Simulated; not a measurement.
**W: biaxial against axial strain**

The task, for W: strain the cell in the xy plane and along z independently.

The COD cell was measured well above room temperature, so it is larger than a cold one.

Computed with an electronic-structure code (DFT PBEsol, scalar-relativistic, plane waves, PAW, unless a step's input says otherwise).

### Step 1. The starting structure

The structure is cubic, space group Im-3m (No. 229). Conventional cell: a = 3.195 Å, b = 3.195 Å, c = 3.195 Å, α = 90.00°, β = 90.00°, γ = 90.00°. W (site symmetry m-3m) is surrounded by 8 W at 2.77 Å.

As a file:

```cif
data_structure
_symmetry_space_group_name_H-M 'P 1'
_symmetry_Int_Tables_number 1
_cell_length_a 2.7666
_cell_length_b 2.7666
_cell_length_c 2.7666
_cell_angle_alpha 109.471
_cell_angle_beta 109.471
_cell_angle_gamma 109.471
_cell_volume 16.30
loop_
_atom_site_label
_atom_site_type_symbol
_atom_site_fract_x
_atom_site_fract_y
_atom_site_fract_z
_atom_site_occupancy
W1 W 0.00000 0.00000 0.00000 1
```

No relaxation comes first: the listed cell is the starting point.

### Step 2. Zero of energy

Reference values: F = -10256.5492 eV; pressure -11.46 GPa; largest force 0.000 eV/Å; gap on the mesh none (metal). It was computed beforehand with the settings of the runs below.

### Step 3. Setting up biaxial against axial strain

The cell is strained by p along both x and y and by q along z, with fractional coordinates fixed.

### Step 4. At p = -0.030, q = -0.030

Input file input.yaml:

```yaml
crystal:
  lattice:
    - [-1.549381, 1.549381, 1.549381]
    - [1.549381, -1.549381, 1.549381]
    - [1.549381, 1.549381, -1.549381]
  atoms:
    - { symbol: W, position: [0.0, 0.0, 0.0] }
basis:
  ecutwfc: 420
kpoints:
  mp_grid: { grid: [20, 20, 20] }
hamiltonian:
  xc: pbesol
scf:
  occupations: { method: gaussian, width: 0.15 }
output:
  forces: true
  stress: true
  eigenvalues: true
```

Started as:

```console
$ dft run input.yaml --threads 1 --pin off --max-ram 2560MiB --backend cpu --events-out ev --progress --plain --runs-dir out
```

The log of the run, cut to the lines that bear on the results:

```text
Warning: RAYON_NUM_THREADS=1 ignored (pool sized by the plan → 1); use --threads N
[...]
Pseudopotentials: kind: paw
Pseudopotential: W, paw, valence charge 14, recommended cutoff 420 eV (normal), W.paw
Functional definition: PBEsol
[...]
Crystal: 1 atoms, lattice volume = 14.878 Å³
Basis set: ecut = 420 eV, 321 PW (Γ), exchange–correlation on 36×36×36 points (8 copies of the dense FFT grid, shifted against one another)
Bands: 11, of which v1, the nominal top of the filled ones, is band 7 counted from 1 (6 counted from 0)
Symmetry: 48 space group operations
Space group: Im-3m (ITA 229), of the structure as read, at distance tolerance 2.5e-5 Å
k-points: 256 of 8000
[...]
SCF iter   6: F=-10256.525143 eV  HF=-10256.525143 eV  |F-HF|=5.15e-9  |Δ(HF+E_count)|=   2.46e-8  Δρ=7.00e-6  dr2=6.06e-9  ethr=3.98e-10  ⟨swp⟩=2.1  Hψ=10065  notcnv=0
[...]
SCF converged after 6 iterations
Free energy (F): -10256.525143 eV
[...]
E sigma→0 (E₀):  -10256.523158 eV
Entropy (-TS):   -0.003970 eV (-3.970 meV/atom)
Fermi energy:    24.170562 eV
[...]
--- Forces (eV/Å), atoms counted from 1 ---
  atom   1  W      0.00000000    -0.00000000    -0.00000000
[...]
--- Stress (GPa, compression-positive) ---
       19.236440       0.000000       0.000000
       -0.000000      19.236440      -0.000000
        0.000000       0.000000      19.236440
  P = ⅓ Tr σ = 19.2364 GPa (192.364 kbar)
--- Band table (eV; the first three rows and the last of 256) ---
  k-point 0: bands = ["-49.9023", "-13.3840", "-13.3840", "-13.3840", "14.1260", "22.7490", "22.7490", "22.7490", "26.4826", "26.4826", "38.7775"]
[...]
```

It took 5.5 s on 1 thread of Intel Xeon at 2.50GHz (Skylake/Cascade Lake), shared host; peak memory 0.34 GiB.

### Step 5. Point p = -0.030, q = 0.000

input.yaml, as its differences from that of step 4:

```diff
@@ -2,5 +2,5 @@
   lattice:
-    - [-1.549381, 1.549381, 1.549381]
-    - [1.549381, -1.549381, 1.549381]
-    - [1.549381, 1.549381, -1.549381]
+    - [-1.549381, 1.549381, 1.5973]
+    - [1.549381, -1.549381, 1.5973]
+    - [1.549381, 1.549381, -1.5973]
   atoms:
```

Started as:

```console
$ dft run input.yaml --threads 1 --pin off --max-ram 2560MiB --backend cpu --events-out ev --progress --plain --runs-dir out
```

The log of the run, cut to the lines that bear on the results:

```text
Warning: RAYON_NUM_THREADS=1 ignored (pool sized by the plan → 1); use --threads N
[...]
[... 3 set-up lines as earlier in the session ...]
[...]
Crystal: 1 atoms, lattice volume = 15.338 Å³
Basis set: ecut = 420 eV, 321 PW (Γ), exchange–correlation on 40×40×40 points (8 copies of the dense FFT grid, shifted against one another)
[...]
Fermi energy:    23.337931 eV
[...]
--- Forces (eV/Å), atoms counted from 1 ---
  atom   1  W     -0.00000000     0.00000000    -0.00000000
[...]
--- Stress (GPa, compression-positive) ---
       11.516879      -0.000000      -0.000000
       -0.000000      11.516879       0.000000
       -0.000000      -0.000000       0.508404
  P = ⅓ Tr σ = 7.8474 GPa (78.474 kbar)
--- Band table (eV; the first three rows and the last of 641) ---
  k-point 0: bands = ["-50.7422", "-14.2870", "-14.2754", "-14.2754", "13.4798", "21.8712", "21.8712", "22.2829", "25.3105", "25.8715", "37.5190"]
[...]
```

Run time: 12 s. Hardware: 1 thread of Intel Xeon at 2.50GHz (Skylake/Cascade Lake), shared host; peak memory 0.41 GiB.

### Step 6. At p = -0.030, q = 0.030

input.yaml, as its differences from that of step 5:

```diff
@@ -2,5 +2,5 @@
   lattice:
-    - [-1.549381, 1.549381, 1.5973]
-    - [1.549381, -1.549381, 1.5973]
-    - [1.549381, 1.549381, -1.5973]
+    - [-1.549381, 1.549381, 1.645219]
+    - [1.549381, -1.549381, 1.645219]
+    - [1.549381, 1.549381, -1.645219]
   atoms:
```

Started as:

```console
$ dft run input.yaml --threads 1 --pin off --max-ram 2560MiB --backend cpu --events-out ev --progress --plain --runs-dir out
```

The log of the run, cut to the lines that bear on the results:

```text
[...]
SCF converged after 6 iterations
Free energy (F): -10256.531914 eV
[...]
E sigma→0 (E₀):  -10256.529336 eV
Entropy (-TS):   -0.005157 eV (-5.157 meV/atom)
Fermi energy:    22.558350 eV
[...]
--- Forces (eV/Å), atoms counted from 1 ---
  atom   1  W      0.00000000     0.00000000     0.00000000
[...]
--- Stress (GPa, compression-positive) ---
        4.532991       0.000000       0.000000
        0.000000       4.532991       0.000000
        0.000000       0.000000     -14.202122
  P = ⅓ Tr σ = -1.7120 GPa (-17.120 kbar)
--- Band table (eV; the first three rows and the last of 641) ---
  k-point 0: bands = ["-51.5373", "-15.1345", "-15.1173", "-15.1173", "12.8754", "21.0722", "21.0722", "21.8351", "24.2111", "25.2378", "36.3671"]
[...]
```

Run time: 13 s. Hardware: 1 thread of Intel Xeon at 2.50GHz (Skylake/Cascade Lake), shared host; peak memory 0.41 GiB.

### Step 7. p = 0.000, q = -0.030

input.yaml, as its differences from that of step 6:

```diff
@@ -2,5 +2,5 @@
   lattice:
-    - [-1.549381, 1.549381, 1.645219]
-    - [1.549381, -1.549381, 1.645219]
-    - [1.549381, 1.549381, -1.645219]
+    - [-1.5973, 1.5973, 1.549381]
+    - [1.5973, -1.5973, 1.549381]
+    - [1.5973, 1.5973, -1.549381]
   atoms:
```

Started as:

```console
$ dft run input.yaml --threads 1 --pin off --max-ram 2560MiB --backend cpu --events-out ev --progress --plain --runs-dir out
```

The log of the run, cut to the lines that bear on the results:

```text
[...]
SCF converged after 6 iterations
Free energy (F): -10256.559848 eV
[...]
E sigma→0 (E₀):  -10256.557704 eV
Entropy (-TS):   -0.004289 eV (-4.289 meV/atom)
Fermi energy:    22.544626 eV
[...]
--- Forces (eV/Å), atoms counted from 1 ---
  atom   1  W      0.00000000    -0.00000000     0.00000000
[...]
--- Stress (GPa, compression-positive) ---
       -5.969510       0.000000       0.000000
        0.000000      -5.969510       0.000000
        0.000000      -0.000000       4.996325
  P = ⅓ Tr σ = -2.3142 GPa (-23.142 kbar)
--- Band table (eV; the first three rows and the last of 641) ---
  k-point 0: bands = ["-51.5683", "-15.1602", "-15.1602", "-15.1432", "12.8574", "20.9978", "21.4111", "21.4111", "24.4521", "25.0100", "36.8548"]
[...]
```

It took 12 s on 1 thread of Intel Xeon at 2.50GHz (Skylake/Cascade Lake), shared host; peak memory 0.41 GiB.

### Step 8. p = 0.000, q = 0.030

input.yaml, as its differences from that of step 7:

```diff
@@ -2,5 +2,5 @@
   lattice:
-    - [-1.5973, 1.5973, 1.549381]
-    - [1.5973, -1.5973, 1.549381]
-    - [1.5973, 1.5973, -1.549381]
+    - [-1.5973, 1.5973, 1.645219]
+    - [1.5973, -1.5973, 1.645219]
+    - [1.5973, 1.5973, -1.645219]
   atoms:
```

Started as:

```console
$ dft run input.yaml --threads 1 --pin off --max-ram 2560MiB --backend cpu --events-out ev --progress --plain --runs-dir out
```

The log of the run, cut to the lines that bear on the results:

```text
[...]
SCF converged after 6 iterations
Free energy (F): -10256.493161 eV
[...]
E sigma→0 (E₀):  -10256.490948 eV
Entropy (-TS):   -0.004425 eV (-4.425 meV/atom)
Fermi energy:    21.040513 eV
[...]
--- Forces (eV/Å), atoms counted from 1 ---
  atom   1  W      0.00000000     0.00000000     0.00000000
[...]
--- Stress (GPa, compression-positive) ---
      -16.039976       0.000000       0.000000
        0.000000     -16.039976      -0.000000
        0.000000      -0.000000     -24.735499
  P = ⅓ Tr σ = -18.9385 GPa (-189.385 kbar)
--- Band table (eV; the first three rows and the last of 641) ---
  k-point 0: bands = ["-53.1442", "-16.8202", "-16.8083", "-16.8083", "11.6968", "19.7570", "19.7570", "20.1129", "22.8594", "23.3313", "35.0570"]
[...]
```

Wall time 12 s (1 thread of Intel Xeon at 2.50GHz (Skylake/Cascade Lake), shared host); peak memory 0.42 GiB.

### Step 9. Point p = 0.030, q = -0.030

input.yaml, as its differences from that of step 8:

```diff
@@ -2,5 +2,5 @@
   lattice:
-    - [-1.5973, 1.5973, 1.645219]
-    - [1.5973, -1.5973, 1.645219]
-    - [1.5973, 1.5973, -1.645219]
+    - [-1.645219, 1.645219, 1.549381]
+    - [1.645219, -1.645219, 1.549381]
+    - [1.645219, 1.645219, -1.549381]
   atoms:
```

Started as:

```console
$ dft run input.yaml --threads 1 --pin off --max-ram 2560MiB --backend cpu --events-out ev --progress --plain --runs-dir out
```

The log of the run, cut to the lines that bear on the results:

```text
[...]
SCF converged after 6 iterations
Free energy (F): -10256.465794 eV
[...]
E sigma→0 (E₀):  -10256.463307 eV
Entropy (-TS):   -0.004974 eV (-4.974 meV/atom)
Fermi energy:    21.045926 eV
[...]
--- Forces (eV/Å), atoms counted from 1 ---
  atom   1  W     -0.00000000     0.00000000    -0.00000000
[...]
--- Stress (GPa, compression-positive) ---
      -24.193798      -0.000000       0.000000
       -0.000000     -24.193798       0.000000
        0.000000      -0.000000      -6.258978
  P = ⅓ Tr σ = -18.2155 GPa (-182.155 kbar)
--- Band table (eV; the first three rows and the last of 641) ---
  k-point 0: bands = ["-53.1191", "-16.7981", "-16.7981", "-16.7628", "11.7139", "19.4114", "20.1800", "20.1800", "22.5802", "23.5986", "35.0874"]
[...]
```

Wall time 18 s (1 thread of Intel Xeon at 2.50GHz (Skylake/Cascade Lake), shared host); peak memory 0.42 GiB.

### Step 10. Point p = 0.030, q = 0.000

input.yaml, as its differences from that of step 9:

```diff
@@ -2,5 +2,5 @@
   lattice:
-    - [-1.645219, 1.645219, 1.549381]
-    - [1.645219, -1.645219, 1.549381]
-    - [1.645219, 1.645219, -1.549381]
+    - [-1.645219, 1.645219, 1.5973]
+    - [1.645219, -1.645219, 1.5973]
+    - [1.645219, 1.645219, -1.5973]
   atoms:
```

Started as:

```console
$ dft run input.yaml --threads 1 --pin off --max-ram 2560MiB --backend cpu --events-out ev --progress --plain --runs-dir out
```

The log of the run, cut to the lines that bear on the results:

```text
Warning: RAYON_NUM_THREADS=1 ignored (pool sized by the plan → 1); use --threads N
[...]
[... 3 set-up lines as earlier in the session ...]
[...]
Crystal: 1 atoms, lattice volume = 17.294 Å³
Basis set: ecut = 420 eV, 337 PW (Γ), exchange–correlation on 40×40×40 points (8 copies of the dense FFT grid, shifted against one another)
[...]
Fermi energy:    20.328972 eV
[...]
--- Forces (eV/Å), atoms counted from 1 ---
  atom   1  W     -0.00000000     0.00000000     0.00000000
[...]
--- Stress (GPa, compression-positive) ---
      -28.342873       0.000000      -0.000000
        0.000000     -28.342873       0.000000
       -0.000000       0.000000     -20.023024
  P = ⅓ Tr σ = -25.5696 GPa (-255.696 kbar)
--- Band table (eV; the first three rows and the last of 641) ---
  k-point 0: bands = ["-53.8960", "-17.6032", "-17.6032", "-17.5876", "11.1556", "18.9732", "19.3303", "19.3303", "22.0825", "22.5530", "34.4509"]
[...]
```

It took 14 s on 1 thread of Intel Xeon at 2.50GHz (Skylake/Cascade Lake), shared host; peak memory 0.42 GiB.

### Step 11. Point p = 0.030, q = 0.030

input.yaml, as its differences from that of step 10:

```diff
@@ -2,5 +2,5 @@
   lattice:
-    - [-1.645219, 1.645219, 1.5973]
-    - [1.645219, -1.645219, 1.5973]
-    - [1.645219, 1.645219, -1.5973]
+    - [-1.645219, 1.645219, 1.645219]
+    - [1.645219, -1.645219, 1.645219]
+    - [1.645219, 1.645219, -1.645219]
   atoms:
```

Started as:

```console
$ dft run input.yaml --threads 1 --pin off --max-ram 2560MiB --backend cpu --events-out ev --progress --plain --runs-dir out
```

The log of the run, cut to the lines that bear on the results:

```text
[...]
SCF converged after 6 iterations
Free energy (F): -10256.338689 eV
[...]
E sigma→0 (E₀):  -10256.336507 eV
Entropy (-TS):   -0.004365 eV (-4.365 meV/atom)
Fermi energy:    19.644078 eV
[...]
--- Forces (eV/Å), atoms counted from 1 ---
  atom   1  W     -0.00000000     0.00000000    -0.00000000
[...]
--- Stress (GPa, compression-positive) ---
      -31.456250       0.000000      -0.000000
       -0.000000     -31.456250      -0.000000
       -0.000000      -0.000000     -31.456250
  P = ⅓ Tr σ = -31.4563 GPa (-314.563 kbar)
--- Band table (eV; the first three rows and the last of 256) ---
  k-point 0: bands = ["-54.6318", "-18.3641", "-18.3641", "-18.3641", "10.6333", "18.5541", "18.5541", "18.5541", "21.5676", "21.5676", "33.8572"]
[...]
```

Run time: 6 s. Hardware: 1 thread of Intel Xeon at 2.50GHz (Skylake/Cascade Lake), shared host; peak memory 0.35 GiB.

### Step 12. Point p = -0.030, q = -0.015

input.yaml, as its differences from that of step 11:

```diff
@@ -2,5 +2,5 @@
   lattice:
-    - [-1.645219, 1.645219, 1.645219]
-    - [1.645219, -1.645219, 1.645219]
-    - [1.645219, 1.645219, -1.645219]
+    - [-1.549381, 1.549381, 1.5733405]
+    - [1.549381, -1.549381, 1.5733405]
+    - [1.549381, 1.549381, -1.5733405]
   atoms:
```

Started as:

```console
$ dft run input.yaml --threads 1 --pin off --max-ram 2560MiB --backend cpu --events-out ev --progress --plain --runs-dir out
```

The log of the run, cut to the lines that bear on the results:

```text
Warning: RAYON_NUM_THREADS=1 ignored (pool sized by the plan → 1); use --threads N
[...]
[... 3 set-up lines as earlier in the session ...]
[...]
Crystal: 1 atoms, lattice volume = 15.108 Å³
Basis set: ecut = 420 eV, 321 PW (Γ), exchange–correlation on 40×40×40 points (8 copies of the dense FFT grid, shifted against one another)
[...]
Fermi energy:    23.748794 eV
[...]
--- Forces (eV/Å), atoms counted from 1 ---
  atom   1  W      0.00000000     0.00000000    -0.00000000
[...]
--- Stress (GPa, compression-positive) ---
       15.270667       0.000000      -0.000000
        0.000000      15.270667      -0.000000
        0.000000       0.000000       9.354445
  P = ⅓ Tr σ = 13.2986 GPa (132.986 kbar)
--- Band table (eV; the first three rows and the last of 641) ---
  k-point 0: bands = ["-50.3284", "-13.8430", "-13.8366", "-13.8366", "13.7974", "22.2995", "22.2995", "22.5132", "25.8869", "26.1799", "38.1341"]
[...]
```

It took 12 s on 1 thread of Intel Xeon at 2.50GHz (Skylake/Cascade Lake), shared host; peak memory 0.41 GiB.

### Step 13. p = -0.030, q = 0.015

input.yaml, as its differences from that of step 12:

```diff
@@ -2,5 +2,5 @@
   lattice:
-    - [-1.549381, 1.549381, 1.5733405]
-    - [1.549381, -1.549381, 1.5733405]
-    - [1.549381, 1.549381, -1.5733405]
+    - [-1.549381, 1.549381, 1.6212595]
+    - [1.549381, -1.549381, 1.6212595]
+    - [1.549381, 1.549381, -1.6212595]
   atoms:
```

Started as:

```console
$ dft run input.yaml --threads 1 --pin off --max-ram 2560MiB --backend cpu --events-out ev --progress --plain --runs-dir out
```

The log of the run, cut to the lines that bear on the results:

```text
[...]
SCF converged after 6 iterations
Free energy (F): -10256.547490 eV
[...]
E sigma→0 (E₀):  -10256.545153 eV
Entropy (-TS):   -0.004674 eV (-4.674 meV/atom)
Fermi energy:    22.941225 eV
[...]
--- Forces (eV/Å), atoms counted from 1 ---
  atom   1  W      0.00000000     0.00000000    -0.00000000
[...]
--- Stress (GPa, compression-positive) ---
        7.943956      -0.000000       0.000000
       -0.000000       7.943956       0.000000
       -0.000000       0.000000      -7.332378
  P = ⅓ Tr σ = 2.8518 GPa (28.518 kbar)
--- Band table (eV; the first three rows and the last of 641) ---
  k-point 0: bands = ["-51.1448", "-14.7171", "-14.7020", "-14.7020", "13.1726", "21.4626", "21.4626", "22.0571", "24.7523", "25.5575", "36.9304"]
[...]
```

Run time: 11 s. Hardware: 1 thread of Intel Xeon at 2.50GHz (Skylake/Cascade Lake), shared host; peak memory 0.41 GiB.

### Step 14. At p = -0.015, q = -0.030

input.yaml, as its differences from that of step 13:

```diff
@@ -2,5 +2,5 @@
   lattice:
-    - [-1.549381, 1.549381, 1.6212595]
-    - [1.549381, -1.549381, 1.6212595]
-    - [1.549381, 1.549381, -1.6212595]
+    - [-1.5733405, 1.5733405, 1.549381]
+    - [1.5733405, -1.5733405, 1.549381]
+    - [1.5733405, 1.5733405, -1.549381]
   atoms:
```

Started as:

```console
$ dft run input.yaml --threads 1 --pin off --max-ram 2560MiB --backend cpu --events-out ev --progress --plain --runs-dir out
```

The log of the run, cut to the lines that bear on the results:

```text
[...]
SCF converged after 6 iterations
Free energy (F): -10256.560727 eV
[...]
E sigma→0 (E₀):  -10256.558747 eV
Entropy (-TS):   -0.003961 eV (-3.961 meV/atom)
Fermi energy:    23.338513 eV
[...]
--- Forces (eV/Å), atoms counted from 1 ---
  atom   1  W     -0.00000000     0.00000000    -0.00000000
[...]
--- Stress (GPa, compression-positive) ---
        5.704020       0.000000       0.000000
        0.000000       5.704020      -0.000000
        0.000000      -0.000000      11.639588
  P = ⅓ Tr σ = 7.6825 GPa (76.825 kbar)
--- Band table (eV; the first three rows and the last of 641) ---
  k-point 0: bands = ["-50.7512", "-14.2910", "-14.2910", "-14.2831", "13.4749", "21.8510", "22.0652", "22.0652", "25.4461", "25.7383", "37.7951"]
[...]
```

It took 11 s on 1 thread of Intel Xeon at 2.50GHz (Skylake/Cascade Lake), shared host; peak memory 0.41 GiB.

### Step 15. p = -0.015, q = 0.000

input.yaml, as its differences from that of step 14:

```diff
@@ -2,5 +2,5 @@
   lattice:
-    - [-1.5733405, 1.5733405, 1.549381]
-    - [1.5733405, -1.5733405, 1.549381]
-    - [1.5733405, 1.5733405, -1.549381]
+    - [-1.5733405, 1.5733405, 1.5973]
+    - [1.5733405, -1.5733405, 1.5973]
+    - [1.5733405, 1.5733405, -1.5973]
   atoms:
```

Started as:

```console
$ dft run input.yaml --threads 1 --pin off --max-ram 2560MiB --backend cpu --events-out ev --progress --plain --runs-dir out
```

The log of the run, cut to the lines that bear on the results:

```text
[...]
SCF converged after 6 iterations
Free energy (F): -10256.568148 eV
[...]
E sigma→0 (E₀):  -10256.566233 eV
Entropy (-TS):   -0.003830 eV (-3.830 meV/atom)
Fermi energy:    22.542299 eV
[...]
--- Forces (eV/Å), atoms counted from 1 ---
  atom   1  W     -0.00000000     0.00000000     0.00000000
[...]
--- Stress (GPa, compression-positive) ---
       -0.740819       0.000000      -0.000000
        0.000000      -0.740819      -0.000000
       -0.000000      -0.000000      -6.044446
  P = ⅓ Tr σ = -2.5087 GPa (-25.087 kbar)
--- Band table (eV; the first three rows and the last of 641) ---
  k-point 0: bands = ["-51.5765", "-15.1674", "-15.1607", "-15.1607", "12.8527", "21.1931", "21.1931", "21.3919", "24.5979", "24.8663", "36.8457"]
[...]
```

Run time: 12 s. Hardware: 1 thread of Intel Xeon at 2.50GHz (Skylake/Cascade Lake), shared host; peak memory 0.41 GiB.

### Step 16. At p = -0.015, q = 0.030

input.yaml, as its differences from that of step 15:

```diff
@@ -2,5 +2,5 @@
   lattice:
-    - [-1.5733405, 1.5733405, 1.5973]
-    - [1.5733405, -1.5733405, 1.5973]
-    - [1.5733405, 1.5733405, -1.5973]
+    - [-1.5733405, 1.5733405, 1.645219]
+    - [1.5733405, -1.5733405, 1.645219]
+    - [1.5733405, 1.5733405, -1.645219]
   atoms:
```

Started as:

```console
$ dft run input.yaml --threads 1 --pin off --max-ram 2560MiB --backend cpu --events-out ev --progress --plain --runs-dir out
```

The log of the run, cut to the lines that bear on the results:

```text
[...]
SCF converged after 6 iterations
Free energy (F): -10256.528591 eV
[...]
E sigma→0 (E₀):  -10256.526187 eV
Entropy (-TS):   -0.004807 eV (-4.807 meV/atom)
Fermi energy:    21.781152 eV
[...]
--- Forces (eV/Å), atoms counted from 1 ---
  atom   1  W     -0.00000000     0.00000000    -0.00000000
[...]
--- Stress (GPa, compression-positive) ---
       -6.430119       0.000000       0.000000
        0.000000      -6.430119      -0.000000
        0.000000      -0.000000     -20.060277
  P = ⅓ Tr σ = -10.9735 GPa (-109.735 kbar)
--- Band table (eV; the first three rows and the last of 641) ---
  k-point 0: bands = ["-52.3563", "-15.9962", "-15.9806", "-15.9806", "12.2707", "20.3995", "20.3995", "20.9522", "23.5275", "24.2661", "35.6973"]
[...]
```

Wall time 12 s (1 thread of Intel Xeon at 2.50GHz (Skylake/Cascade Lake), shared host); peak memory 0.41 GiB.

(Part 1 of 2 ends here.)
